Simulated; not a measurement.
# C₃H₇I: one molecule under many settings, part 2 of 2

Gaussian basis; the settings change from run to run.

## 6. HF/def2-TZVPP

This run has atoms shaken by 0.08 Å, high accuracy.

in.yaml reads:

```yaml
crystal:
  periodic: [false, false, false]
  atoms:
    - {symbol: C, position_ang: [-0.149218, 0.974279, -0.907272]}
    - {symbol: C, position_ang: [-0.144600, -0.420868, -0.308934]}
    - {symbol: C, position_ang: [0.519489, -0.440558, 1.100683]}
    - {symbol: I, position_ang: [-2.320059, -0.812774, -0.219770]}
    - {symbol: H, position_ang: [-0.426696, 0.788489, -1.945379]}
    - {symbol: H, position_ang: [-0.337783, 1.829829, -0.431557]}
    - {symbol: H, position_ang: [1.029514, 0.893621, -0.959185]}
    - {symbol: H, position_ang: [0.048177, -1.261206, -0.775952]}
    - {symbol: H, position_ang: [0.007603, 0.240021, 1.760047]}
    - {symbol: H, position_ang: [0.170877, -1.335112, 1.582655]}
    - {symbol: H, position_ang: [1.613121, -0.408061, 0.997318]}
basis:
  gaussian: {orbitals: def2-TZVPP}
hamiltonian: {xc: {name: HF}}
accuracy: high
```

Run with:

```
> dft run in.yaml --threads 4 --pin off --events-out ev --progress --plain --max-ram 10444MiB
```

Standard output:

```text
Functional definition: HF
  name "HF"
  cite "Fock, Z. Phys. 61, 126 (1930) doi:10.1007/BF01340294"
  parent pbe
  exchange = exact_x
  correlation = 0
4371 factors; integrals over basis functions are off by at most 5.0e-9 eV
mean field evaluation 1: about -11271.4254 eV, gradient 3.0e1 eV
mean field evaluation 2: about -11271.5765 eV, gradient 3.0e1 eV
mean field evaluation 4: about -11274.1545 eV, gradient 3.7e0 eV
mean field evaluation 8: about -11274.1997 eV, gradient 2.7e-4 eV
mean field -11274.19965027 eV, -414.3191952205 hartree, gradient 3.0e-8 eV, S^2 0.000000; 0 other end points of the search recorded, 0 dependent functions left out
reference -11274.19965027 eV, -414.3191952205 hartree; 25, 25 occupied and 216, 216 virtual orbitals, 4371 factors
Total energy: -11274.19965027 eV, -414.3191952205 hartree
```

Wall time 9.5 s (4 threads of Arm Neoverse V2, shared host); peak memory 1.7 GiB.

## 7. r2SCAN0/def2-mTZVPP

Options: atoms shaken by 0.15 Å, a grid of angular degree 11, a point charge of 1.00 e beside it, relativity set to scalar.

in.yaml reads:

```yaml
crystal:
  periodic: [false, false, false]
  atoms:
    - {symbol: C, position_ang: [-0.010224, 1.052988, -0.893166]}
    - {symbol: C, position_ang: [-0.354768, -0.446320, -0.388246]}
    - {symbol: C, position_ang: [0.534256, -0.480473, 0.999097]}
    - {symbol: I, position_ang: [-2.195911, -0.723650, -0.206073]}
    - {symbol: H, position_ang: [-0.579673, 0.841173, -2.236585]}
    - {symbol: H, position_ang: [-0.721081, 1.717352, -0.186294]}
    - {symbol: H, position_ang: [1.161821, 0.940873, -0.906503]}
    - {symbol: H, position_ang: [0.078886, -1.322107, -1.061972]}
    - {symbol: H, position_ang: [-0.045089, 0.191055, 1.594632]}
    - {symbol: H, position_ang: [0.365846, -1.306011, 1.372861]}
    - {symbol: H, position_ang: [1.418392, -0.364880, 1.156507]}
basis:
  gaussian: {orbitals: def2-mTZVPP, final_grid: {core_spheres: 5, valence_spheres: 4, degree: 11}, point_charges: [{charge: 1.00, position_ang: [4.150, -0.290, -0.596]}]}
hamiltonian: {xc: {name: r2SCAN0}, pseudopotentials: {relativity: scalar}}
```

Launched as before.

Standard output, shortened:

```text
Functional definition: r2SCAN0
  name "r2SCAN0"
  cite "Bursch, Neugebauer, Ehlert & Grimme, J. Chem. Phys. 156, 134105 (2022) doi:10.1063/5.0086040"
  cite "Furness, Kaplan, Ning, Perdew & Sun, J. Phys. Chem. Lett. 11, 8208 (2020) doi:10.1021/acs.jpclett.0c02405"
  cite "Furness, Kaplan, Ning, Perdew & Sun, J. Phys. Chem. Lett. 11, 9248 (2020) doi:10.1021/acs.jpclett.0c03077"
  parent r2scan
[...]
1341 factors; their error is unknown
[...]
mean field -11320.86878122 eV, -416.0342541492 hartree, gradient 2.4e-5 eV, S^2 0.000000; 0 other end points of the search recorded, 0 dependent functions left out
reference -11320.86878809 eV, -416.0342544020 hartree; 25, 25 occupied and 103, 103 virtual orbitals, 1341 factors
Total energy: -11320.86878809 eV, -416.0342544020 hartree
Relativity: scalar
```

Run time: 1.1 s. Hardware: 4 threads of Arm Neoverse V2, shared host.

## 8. B3LYP/def2-TZVPP

in.yaml reads:

```yaml
crystal:
  periodic: [false, false, false]
  atoms:
    - {symbol: C, position_ang: [0.028814, 0.879912, -0.947036]}
    - {symbol: C, position_ang: [-0.209082, -0.436791, -0.247896]}
    - {symbol: C, position_ang: [0.411533, -0.510637, 1.126325]}
    - {symbol: I, position_ang: [-2.344582, -0.801415, -0.098253]}
    - {symbol: H, position_ang: [-0.424857, 0.902585, -1.937978]}
    - {symbol: H, position_ang: [-0.373106, 1.712288, -0.365609]}
    - {symbol: H, position_ang: [1.107796, 1.035377, -1.059659]}
    - {symbol: H, position_ang: [0.122634, -1.269579, -0.867655]}
    - {symbol: H, position_ang: [0.022313, 0.275630, 1.776510]}
    - {symbol: H, position_ang: [0.229013, -1.473166, 1.604367]}
    - {symbol: H, position_ang: [1.494924, -0.371202, 1.037584]}
basis:
  gaussian: {orbitals: def2-TZVPP}
hamiltonian: {xc: {name: B3LYP}}
output: {forces: true}
```

The command is unchanged.

Standard output, shortened:

```text
Functional definition: B3LYP
  name "B3LYP"
  cite "Stephens, Devlin, Chabalowski & Frisch, J. Phys. Chem. 98, 11623 (1994) doi:10.1021/j100096a001"
  cite "Becke, Phys. Rev. A 38, 3098 (1988) doi:10.1103/PhysRevA.38.3098"
  cite "Lee, Yang & Parr, Phys. Rev. B 37, 785 (1988) doi:10.1103/PhysRevB.37.785"
  cite "Vosko, Wilk & Nusair, Can. J. Phys. 58, 1200 (1980) doi:10.1139/p80-159"
[...]
1364 factors; their error is unknown
[...]
mean field -11330.70397145 eV, -416.3956907237 hartree, gradient 2.7e-5 eV, S^2 0.000000; 0 other end points of the search recorded, 0 dependent functions left out
[...]
reference -11330.70424014 eV, -416.3957005981 hartree; 25, 25 occupied and 216, 216 virtual orbitals, 1364 factors
Total energy: -11330.70424014 eV, -416.3957005981 hartree
Atom 0 at     0.028814     0.879912    -0.947036 Å, force     0.069072     0.205871    -0.130920 eV/Å
Atom 1 at    -0.209082    -0.436791    -0.247896 Å, force     0.213171    -0.152179    -0.141385 eV/Å
Atom 2 at     0.411533    -0.510637     1.126325 Å, force     0.132783    -0.025773     0.214471 eV/Å
Atom 3 at    -2.344582    -0.801415    -0.098253 Å, force    -0.451384    -0.105705     0.012429 eV/Å
Atom 4 at    -0.424857     0.902585    -1.937978 Å, force     0.036797     0.018197     0.044620 eV/Å
Atom 5 at    -0.373106     1.712288    -0.365609 Å, force     0.029505    -0.025019    -0.044359 eV/Å
Atom 6 at     1.107796     1.035377    -1.059659 Å, force    -0.044748     0.013050    -0.009842 eV/Å
Atom 7 at     0.122634    -1.269579    -0.867655 Å, force    -0.009219     0.074145     0.051424 eV/Å
Atom 8 at     0.022313     0.275630     1.776510 Å, force     0.035020    -0.045044    -0.014543 eV/Å
Atom 9 at     0.229013    -1.473166     1.604367 Å, force     0.027037     0.053666    -0.008252 eV/Å
Atom 10 at     1.494924    -0.371202     1.037584 Å, force    -0.038034    -0.011210     0.026357 eV/Å
Dipole moment:     0.446943     0.096456    -0.017810 e Å
```

Run time: 3.3 s. Hardware: 4 threads of Arm Neoverse V2, shared host; peak memory 0.65 GiB.

Largest force 0.464 eV/Å, dipole 2.20 D.

## 9. wB97X/def2-mTZVPP

in.yaml: that of step 8 with these lines changed.

```diff
@@ -15,4 +15,4 @@
 basis:
-  gaussian: {orbitals: def2-TZVPP}
-hamiltonian: {xc: {name: B3LYP}}
+  gaussian: {orbitals: def2-mTZVPP}
+hamiltonian: {xc: {name: wB97X}}
 output: {forces: true}
```

Launched as before.

Standard output, shortened:

```text
Functional definition: wB97X
  name "wB97X"
  cite "Chai & Head-Gordon, J. Chem. Phys. 128, 084106 (2008) doi:10.1063/1.2834918"
  cite "Becke, J. Chem. Phys. 107, 8554 (1997) doi:10.1063/1.475007"
[...]
  # The coefficients of nought are those of the uniform gas.
[...]
      + exact_x_lr(omega)
[...]
      + integral(e_c_pw_opposite_spin*poly(b97_u_opposite, 1, cos1, cos2, cos3, cos4))
1200 factors; integrals over basis functions are off by at most 1.3e-3 eV
281 factors; integrals over basis functions are off by at most 1.3e-5 eV
[...]
mean field -11325.67891530 eV, -416.2110233165 hartree, gradient 7.4e-5 eV, S^2 0.000000; 0 other end points of the search recorded, 0 dependent functions left out
[...]
reference -11325.67888639 eV, -416.2110222540 hartree; 25, 25 occupied and 103, 103 virtual orbitals, 1200 factors
Total energy: -11325.67888639 eV, -416.2110222540 hartree
[...]
Atom 1 at    -0.209082    -0.436791    -0.247896 Å, force    -0.220881    -0.207655    -0.098470 eV/Å
Atom 2 at     0.411533    -0.510637     1.126325 Å, force     0.158517     0.021423     0.116626 eV/Å
Atom 3 at    -2.344582    -0.801415    -0.098253 Å, force    -0.079798    -0.003011     0.012713 eV/Å
Atom 4 at    -0.424857     0.902585    -1.937978 Å, force    -0.003831     0.003714    -0.011134 eV/Å
Atom 5 at    -0.373106     1.712288    -0.365609 Å, force    -0.008596     0.009462     0.006957 eV/Å
Atom 6 at     1.107796     1.035377    -1.059659 Å, force    -0.021331     0.004632    -0.004775 eV/Å
Atom 7 at     0.122634    -1.269579    -0.867655 Å, force     0.077048     0.037822     0.011140 eV/Å
Atom 8 at     0.022313     0.275630     1.776510 Å, force    -0.008345     0.008562     0.008256 eV/Å
Atom 9 at     0.229013    -1.473166     1.604367 Å, force    -0.000271    -0.009213     0.008157 eV/Å
Atom 10 at     1.494924    -0.371202     1.037584 Å, force    -0.018356    -0.006037     0.011159 eV/Å
Dipole moment:     0.455674     0.102746    -0.015203 e Å
```

Run time: 3.3 s. Hardware: 4 threads of Arm Neoverse V2, shared host; peak memory 0.35 GiB.

Largest force 0.319 eV/Å, dipole 2.24 D.

## 10. r2SCANh/def2-TZVPD

Options: multiplicity 3, restricted open-shell orbitals.

in.yaml: that of step 9 with these lines changed.

```diff
@@ -15,4 +15,4 @@
 basis:
-  gaussian: {orbitals: def2-mTZVPP}
-hamiltonian: {xc: {name: wB97X}}
-output: {forces: true}
+  gaussian: {orbitals: def2-TZVPD}
+magnetization: {spin_polarized: false, initial_magnetization: 2}
+hamiltonian: {xc: {name: r2SCANh}}
```

Launched as before.

Standard output, shortened:

```text
Functional definition: r2SCANh
  name "r2SCANh"
  cite "Bursch, Neugebauer, Ehlert & Grimme, J. Chem. Phys. 156, 134105 (2022) doi:10.1063/5.0086040"
  cite "Furness, Kaplan, Ning, Perdew & Sun, J. Phys. Chem. Lett. 11, 8208 (2020) doi:10.1021/acs.jpclett.0c02405"
  cite "Furness, Kaplan, Ning, Perdew & Sun, J. Phys. Chem. Lett. 11, 9248 (2020) doi:10.1021/acs.jpclett.0c03077"
  parent r2scan
[...]
1296 factors; their error is unknown
[...]
mean field -11324.12539680 eV, -416.1539325646 hartree, gradient 1.4e-6 eV, S^2 2.000000; 8 other end points of the search recorded, 0 dependent functions left out
reference -11324.12543064 eV, -416.1539338081 hartree; 26, 24 occupied and 207, 209 virtual orbitals, 1296 factors
Total energy: -11324.12543064 eV, -416.1539338081 hartree
```

Run time: 3.5 min. Hardware: 4 threads of Arm Neoverse V2, shared host; peak memory 1.2 GiB.

## 11. The runs in one table

| level | charge | multiplicity | geometry | functions | energy (eV) | time |
| --- | --- | --- | --- | --- | --- | --- |
| RPBE/def2-TZVPP | 0 | 1 | relaxed | 241 | -11330.481 | 2 s |
| B97M-V/def2-SVPD | 0 | 1 | shaken | 151 | -11323.479 | 31 s |
| PBE0/ANO-RCC-VTZP | 0 | 1 | shaken | 256 | -196839.602 | 3.6 min |
| HSE06/def2-TZVPP | 0 | 1 | relaxed | 241 | -11324.130 | 2.2 s |
| HF/def2-TZVPP | 0 | 1 | shaken | 241 | -11274.200 | 9.5 s |
| r2SCAN0/def2-mTZVPP | 0 | 1 | shaken, point charge | 128 | -11320.869 | 1.1 s |
| B3LYP/def2-TZVPP | 0 | 1 | relaxed | 241 | -11330.704 | 3.3 s |
| wB97X/def2-mTZVPP | 0 | 1 | relaxed | 128 | -11325.679 | 3.3 s |
| r2SCANh/def2-TZVPD | 0 | 3 | relaxed | 233 | -11324.125 | 3.5 min |

## 12. Outcome

This closing draws on all 2 parts.

| quantity | value |
| --- | --- |
| runs | 9 |
| quickest | r2SCAN0/def2-mTZVPP, 1.1 s |
| slowest | PBE0/ANO-RCC-VTZP, 3.6 min |
| spread of total energies, same state and geometry | 6.6 eV |
| dipole, same state and geometry | 2.15 to 2.24 D |

Run time spans a factor of 188, from r2SCAN0/def2-mTZVPP to PBE0/ANO-RCC-VTZP. The jobs differ in tasks and options as well as level. At the PBE0-D4/def2-TZVP geometry and in the same state, runs without warnings or point charges leave forces up to 0.46 eV/Å (B3LYP/def2-TZVPP), against 7.0 eV/Å where the atoms were moved. At that geometry and state the dipole changes by 4 % between the lowest and highest value.
